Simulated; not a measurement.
# Mg7VO8: which magnetic state does the SCF reach?, part 2 of 3

How much does the result for Mg7VO8 depend on the starting moments? The same cell is run from several starts. System: Mg7VO8, a small unrelaxed supercell with one substitutional d or f atom; the cell holds 16 atoms. One Mg of COD entry 1000053 is replaced by V, with no charge compensation.

DFT PBE, PAW, plane waves, scalar-relativistic.

## (3) No spin polarisation

input.yaml

```yaml
crystal:
  lattice:
    - [0.0, 4.217, 4.217]
    - [4.217, 0.0, 4.217]
    - [4.217, 4.217, 0.0]
  atoms:
    - { symbol: Mg, position: [0.9972032, 0.00580329, 0.00183386] }
    - { symbol: Mg, position: [0.00033198, 0.00309972, 0.48633052] }
    - { symbol: Mg, position: [0.00489931, 0.50844878, 0.99987865] }
    - { symbol: Mg, position: [0.98967498, 0.51490756, 0.50107175] }
    - { symbol: Mg, position: [0.50806369, 0.99694746, 0.99400314] }
    - { symbol: Mg, position: [0.50629632, 0.99859127, 0.49661427] }
    - { symbol: Mg, position: [0.50871522, 0.50604773, 0.98722438] }
    - { symbol: V, position: [0.49806346, 0.50328184, 0.50259187] }
    - { symbol: O, position: [0.25320814, 0.25293138, 0.25247801] }
    - { symbol: O, position: [0.24296332, 0.25373806, 0.75939949] }
    - { symbol: O, position: [0.25119346, 0.7598921, 0.24586706] }
    - { symbol: O, position: [0.26167961, 0.74523009, 0.74993186] }
    - { symbol: O, position: [0.7588333, 0.25774956, 0.24578875] }
    - { symbol: O, position: [0.74265393, 0.24561696, 0.76026856] }
    - { symbol: O, position: [0.75531932, 0.7370609, 0.25329756] }
    - { symbol: O, position: [0.74432165, 0.74229957, 0.7594866] }
hamiltonian:
  xc: pbe
  pseudopotentials: { kind: paw }
basis:
  ecutwfc: 420
kpoints:
  mp_grid: { grid: [2, 2, 2] }
scf:
  occupations: { method: fermi_dirac, width: 0.05 }
  lower_state_search: "off"
output:
  forces: true
  stress: true
  write_density: true
  write_potential: true
  elf: true
  volumetric_format: npy
```

The run is started by

```console
> dft run input.yaml --threads 4 --pin off --max-ram 9216MiB --backend cpu --events-out ev --progress --plain --runs-dir out
```

Log:

```text
[... 12 lines as in an earlier run ...]
Bands: 82, of which v1, the nominal top of the filled ones, is band 66 counted from 1 (65 counted from 0)
[... 10 lines as in an earlier run ...]
Initial density: superposition of atomic densities (neutral atoms: chi_scale 0, normalization atom), corrected by the library's trained network
[... 2 lines as in an earlier run ...]
SCF iter   1: F=—  HF=-20937.382942 eV  |F-HF|=—  |Δ(HF+E_count)|=         —  Δρ=1.01e-2  dr2=2.38e-1  ethr=1.77e-3  ⟨swp⟩=5.5  Hψ=2602  notcnv=0  defer=29
preconditioner: auto → Kerker (q_TF=auto, 2.667 Å⁻¹)  [metal: Δε(μ)=0.066 eV  Ē_g=14.342 eV  σ=0.050 eV  W_gap=0.30  n_scr=58 (ndim 8)  ℏωp=24.8 eV  f_vac=0.000  D(μ)=13.75/eV (n_scr^D=168)]
SCF iter   2: F=—  HF=-20937.354696 eV  |F-HF|=—  |Δ(HF+E_count)|=   2.82e-2  Δρ=5.12e-3  dr2=7.78e-2  ethr=1.82e-4  ⟨swp⟩=2.0  Hψ=864  notcnv=0  defer=59
SCF iter   3: F=—  HF=-20937.343558 eV  |F-HF|=—  |Δ(HF+E_count)|=   1.11e-2  Δρ=3.33e-3  dr2=6.99e-3  ethr=5.94e-5  ⟨swp⟩=2.0  Hψ=659  notcnv=0  defer=59
SCF iter   4: F=—  HF=-20937.343208 eV  |F-HF|=—  |Δ(HF+E_count)|=   3.50e-4  Δρ=2.31e-3  dr2=3.45e-3  ethr=5.33e-6  ⟨swp⟩=2.0  Hψ=1125  notcnv=0  defer=71
SCF iter   5: F=—  HF=-20937.342798 eV  |F-HF|=—  |Δ(HF+E_count)|=   4.09e-4  Δρ=9.38e-4  dr2=1.07e-3  ethr=2.63e-6  ⟨swp⟩=1.0  Hψ=583  notcnv=0  defer=71
SCF iter   6: F=—  HF=-20937.342651 eV  |F-HF|=—  |Δ(HF+E_count)|=   1.47e-4  Δρ=4.53e-4  dr2=1.85e-4  ethr=8.17e-7  ⟨swp⟩=2.0  Hψ=600  notcnv=0  defer=71
SCF iter   7: F=—  HF=-20937.342613 eV  |F-HF|=—  |Δ(HF+E_count)|=   3.80e-5  Δρ=1.50e-4  dr2=5.57e-5  ethr=1.41e-7  ⟨swp⟩=2.0  Hψ=600  notcnv=0  defer=71
SCF iter   8: F=—  HF=-20937.342773 eV  |F-HF|=—  |Δ(HF+E_count)|=   1.60e-4  Δρ=2.81e-4  dr2=1.98e-4  ethr=4.25e-8  ⟨swp⟩=2.0  Hψ=1063  notcnv=0  defer=71
SCF iter   9: F=—  HF=-20937.342754 eV  |F-HF|=—  |Δ(HF+E_count)|=   1.98e-5  Δρ=4.89e-5  dr2=3.52e-6  ethr=4.25e-8  ⟨swp⟩=2.0  Hψ=645  notcnv=0  defer=71
SCF iter  10: F=—  HF=-20937.342753 eV  |F-HF|=—  |Δ(HF+E_count)|=   1.75e-7  Δρ=6.50e-5  dr2=6.35e-6  ethr=2.68e-9  ⟨swp⟩=2.0  Hψ=1057  notcnv=0  defer=71
SCF iter  11: F=—  HF=-20937.342753 eV  |F-HF|=—  |Δ(HF+E_count)|=   7.73e-7  Δρ=1.08e-5  dr2=5.19e-7  ethr=2.68e-9  ⟨swp⟩=2.0  Hψ=601  notcnv=0  defer=71
SCF iter  12: F=-20937.342752 eV  HF=-20937.342752 eV  |F-HF|=4.67e-8  |Δ(HF+E_count)|=   1.33e-7  Δρ=6.02e-6  dr2=7.41e-8  ethr=7.63e-11  ⟨swp⟩=12.2  Hψ=4612  notcnv=0
SCF 1 converged in 12 iterations: F = -20937.342752 eV  dr2 = 7.41e-8
SCF converged after 12 iterations
Free energy (F): -20937.342752 eV
Harris-Foulkes:  -20937.342752 eV  (|F-HF|=4.67e-8)
Internal energy: -20937.233116 eV  (E = F + TS)
E sigma→0 (E₀):  -20937.287934 eV
Entropy (-TS):   -0.109636 eV (-6.852 meV/atom)
Fermi energy:    13.364672 eV
--- Per-component energies (eV) ---
  E_band       = -2184.502447
  E_kinetic    = 2305.218793
  E_local      = -12428.596345  (includes V_loc(G=0)·N_el)
  E_nonlocal   = 1006.715954
  E_hartree    = 4405.405626
  E_xc         = -940.408954
  E_vxc        = -1203.051083  (∫ρ·V_xc dr)
  E_paw        = -4424.162045  (= ΣΔE_a)
  E_vpaw       = -675.613440  (= ΣTr[D̂ρ^β])
  E_aug_tail   = 0.020194  (compensation charges beyond the density's cutoff)
  E_ewald      = -10861.426340
  E_smearing   = -0.109636  (= −TS)
  E_closure    = -0.000000  (closes the sum)
  Σ components = -20937.342752   (vs F -20937.342752, Δ=0.00e0)
--- Forces (eV/Å), atoms counted from 1 ---
  atom   1  Mg    -0.34266337    -0.07018372     0.32321020
  atom   2  Mg     0.65059487     0.67546997     0.45171149
  atom   3  Mg    -0.48170374     0.26211289    -0.26568600
  atom   4  Mg    -0.96522892     0.82904275    -0.15089624
  atom   5  Mg     0.62709551    -0.17001312    -0.21296769
  atom   6  Mg     0.55253269    -0.58892504    -0.08359886
  atom   7  Mg     0.46810242     0.42604300    -0.97596539
  atom   8  V     -0.44351340     0.01708018    -0.41900878
  atom   9  O     -0.01800267     0.11704268    -0.02967903
  atom  10  O     -0.42849373    -0.16979177     0.04200411
  atom  11  O     -0.12653519    -0.23572223    -0.40365080
  atom  12  O      0.75479319    -0.65970160    -0.10975004
  atom  13  O     -0.34077061    -0.17798904    -0.75932605
  atom  14  O     -0.45463588     0.33454243     0.47899726
  atom  15  O      0.64624235    -0.31259701     0.98903583
  atom  16  O     -0.09781318    -0.27640708     1.12556511
  max |Σ_I F_I| component: 4.90e-6 eV/Å
--- Stress (GPa, compression-positive) ---
        5.938629       0.099306      -0.283871
        0.099307       5.405823      -0.086952
       -0.283871      -0.086952       5.796755
  P = ⅓ Tr σ = 5.7137 GPa (57.137 kbar)
--- Band table (eV; the first three rows and the last of 8) ---
  k-point 0: bands = ["-63.8003", "-63.7843", "-63.7363", "-63.6784", "-63.5284", "-63.4534", "-63.4416", "-51.3574", "-30.5926", "-30.5689", "-30.5667", "-30.5527", "-30.5466", "-30.5379", "-30.5053", "-30.4946", "-30.4912", "-30.4472", "-30.4355", "-30.4314", "-30.3012", "-30.2974", "-30.2861", "-30.2304", "-30.2192", "-30.2100", "-30.2082", "-30.2015", "-30.1843", "-25.3445", "-25.3042", "-25.2825", "-8.6534", "-7.5015", "-7.3939", "-7.3455", "-7.3321", "-7.2608", "-7.0970", "-6.7763", "3.8619", "3.9190", "3.9266", "4.2100", "4.6824", "4.7138", "4.7381", "6.9846", "7.0501", "7.1612", "7.1990", "7.2012", "7.3102", "7.3626", "7.3811", "7.8826", "7.8956", "7.9115", "7.9705", "7.9782", "7.9962", "8.6100", "8.6281", "8.6771", "13.0954", "13.1207", "13.1215", "13.4344", "15.6016", "15.6849", "16.5246", "16.6132", "16.7037", "16.7180", "18.5883", "18.6221", "18.8520", "19.0061", "19.0395", "19.4024", "21.3003", "21.3933"]
  k-point 1: bands = ["-63.8001", "-63.7844", "-63.7363", "-63.6784", "-63.5284", "-63.4534", "-63.4416", "-51.3574", "-30.5727", "-30.5639", "-30.5614", "-30.5601", "-30.5529", "-30.5403", "-30.5051", "-30.4993", "-30.4904", "-30.4483", "-30.4357", "-30.4296", "-30.3015", "-30.3002", "-30.2873", "-30.2312", "-30.2217", "-30.2111", "-30.2092", "-30.2024", "-30.1845", "-25.3458", "-25.3047", "-25.2832", "-8.0855", "-8.0394", "-7.4688", "-7.3787", "-7.3538", "-7.2413", "-7.1024", "-6.8378", "4.6300", "4.6684", "4.7766", "4.8703", "4.9175", "5.0499", "5.8970", "5.9394", "6.2066", "6.3093", "6.5579", "6.7570", "6.8573", "7.1029", "7.2380", "7.2792", "7.4920", "7.5739", "7.6375", "7.7165", "8.1194", "8.1586", "8.2719", "8.3465", "13.2955", "13.3940", "13.4039", "15.3581", "15.4132", "15.7455", "15.8412", "18.1128", "18.2989", "18.4210", "18.7330", "18.8484", "19.2145", "20.2658", "20.3600", "20.4110", "20.4678", "20.6750"]
  k-point 2: bands = ["-63.8003", "-63.7842", "-63.7362", "-63.6784", "-63.5283", "-63.4534", "-63.4416", "-51.3574", "-30.5899", "-30.5672", "-30.5617", "-30.5521", "-30.5438", "-30.5360", "-30.4997", "-30.4936", "-30.4907", "-30.4540", "-30.4399", "-30.4358", "-30.2983", "-30.2916", "-30.2828", "-30.2332", "-30.2242", "-30.2136", "-30.2104", "-30.2050", "-30.1854", "-25.3449", "-25.3054", "-25.2831", "-8.1766", "-7.9108", "-7.5021", "-7.3818", "-7.3587", "-7.2411", "-7.1167", "-6.8207", "4.5072", "4.6174", "4.8637", "4.9359", "5.0216", "5.0679", "5.8490", "5.9987", "6.2060", "6.3263", "6.5429", "6.7440", "6.8383", "7.0231", "7.2342", "7.2832", "7.3956", "7.6195", "7.6689", "7.7379", "7.9740", "8.0394", "8.3920", "8.4516", "13.3086", "13.3856", "13.4057", "15.3583", "15.4485", "15.6991", "15.9480", "18.2771", "18.3380", "18.4933", "18.7021", "18.8729", "18.9891", "19.9178", "20.0191", "20.0988", "20.5952", "20.9710"]
  k-point 7: bands = ["-63.8003", "-63.7842", "-63.7363", "-63.6784", "-63.5284", "-63.4532", "-63.4418", "-51.3574", "-30.5884", "-30.5658", "-30.5605", "-30.5479", "-30.5431", "-30.5372", "-30.5049", "-30.5021", "-30.4947", "-30.4509", "-30.4351", "-30.4323", "-30.3027", "-30.2958", "-30.2840", "-30.2209", "-30.2161", "-30.2111", "-30.2105", "-30.2074", "-30.1975", "-25.3450", "-25.3050", "-25.2835", "-8.0850", "-8.0438", "-7.4593", "-7.3856", "-7.3590", "-7.2274", "-7.1105", "-6.8379", "4.5940", "4.7015", "4.8043", "4.8513", "4.9747", "5.0644", "5.8656", "5.9172", "6.2362", "6.3018", "6.5473", "6.7713", "6.8393", "7.0810", "7.2299", "7.2662", "7.4886", "7.5736", "7.6078", "7.7012", "8.1175", "8.1361", "8.3109", "8.3590", "13.3075", "13.3869", "13.4006", "15.3633", "15.4550", "15.7471", "15.8791", "18.2858", "18.3634", "18.3958", "18.6646", "18.9314", "19.1305", "19.9284", "20.1092", "20.1821", "20.5016", "20.9211"]
```

It took 2.7 s on 4 threads of Arm Neoverse V2, shared host; peak memory 0.57 GiB.

Result: non-magnetic (no spin polarisation), no gap on the k-mesh. It lies 90.0 meV/atom above the lowest state so far (step 2).

Density in a lattice plane of the grid's cell (edges 5.96 and 5.96 Å, at 0.503 of the third edge), which holds Mg and V.

Ten even steps from '0' (0.11 e/Å³) to '9' (30.10 e/Å³):
```
452000000002663000000001
000000000000011000000000
000000000000000000000000
000000000000000000000000
000000000000000000000000
000000000000000000000000
000000000000000000000000
000000000011100000000011
520000000023320000000025
951000000024542000000026
441000000002332000000002
000000000000111000000000
000000000000000000000000
000000000000000000000000
000000000000000000000000
000000000000000000000000
000000000000000000000000
000000000000000000000001
520000000014410000000015
972000000015962000000015
```
Columns run along the first of these edges and rows up along the second, over one cell in 24 and 20 even steps from the bottom left corner. Atoms in the plane (fractional): Mg at (0.00, 1.00), Mg at (0.99, 0.50), Mg at (0.51, 0.99), V at (0.50, 0.50).

ELF in the same plane.

Values, 12 rows by 12 columns:
```
0.36 0.39 0.05 0.14 0.17 0.08 0.38 0.40 0.06 0.18 0.18 0.06
0.03 0.03 0.03 0.15 0.30 0.17 0.03 0.06 0.03 0.20 0.36 0.17
0.08 0.16 0.17 0.11 0.14 0.14 0.10 0.12 0.12 0.10 0.20 0.16
0.03 0.16 0.28 0.13 0.14 0.29 0.15 0.13 0.23 0.12 0.03 0.04
0.37 0.08 0.16 0.13 0.29 0.73 0.72 0.33 0.13 0.12 0.05 0.40
0.20 0.37 0.03 0.11 0.16 0.73 0.67 0.72 0.15 0.11 0.03 0.38
0.36 0.37 0.03 0.13 0.13 0.33 0.72 0.72 0.25 0.15 0.19 0.08
0.03 0.03 0.03 0.12 0.23 0.12 0.14 0.25 0.11 0.15 0.34 0.19
0.08 0.15 0.18 0.09 0.13 0.13 0.10 0.13 0.13 0.10 0.18 0.18
0.03 0.14 0.32 0.18 0.03 0.02 0.03 0.15 0.27 0.16 0.03 0.04
0.38 0.10 0.15 0.16 0.03 0.35 0.36 0.07 0.14 0.15 0.03 0.38
0.19 0.38 0.02 0.08 0.03 0.36 0.20 0.37 0.03 0.08 0.04 0.35
```
Columns run along the first of these edges and rows up along the second, over one cell in 12 and 12 even steps from the bottom left corner. Atoms in the plane (fractional): Mg at (0.00, 1.00), Mg at (0.99, 0.50), Mg at (0.51, 0.99), V at (0.50, 0.50).

Both are smooth fields of the valence electrons: close to the nuclei they are not physical.

Maxima of ELF outside the ion cores: 0.84 in the shell around O, 0.6 Å from O.

[end of part 2 of 3]
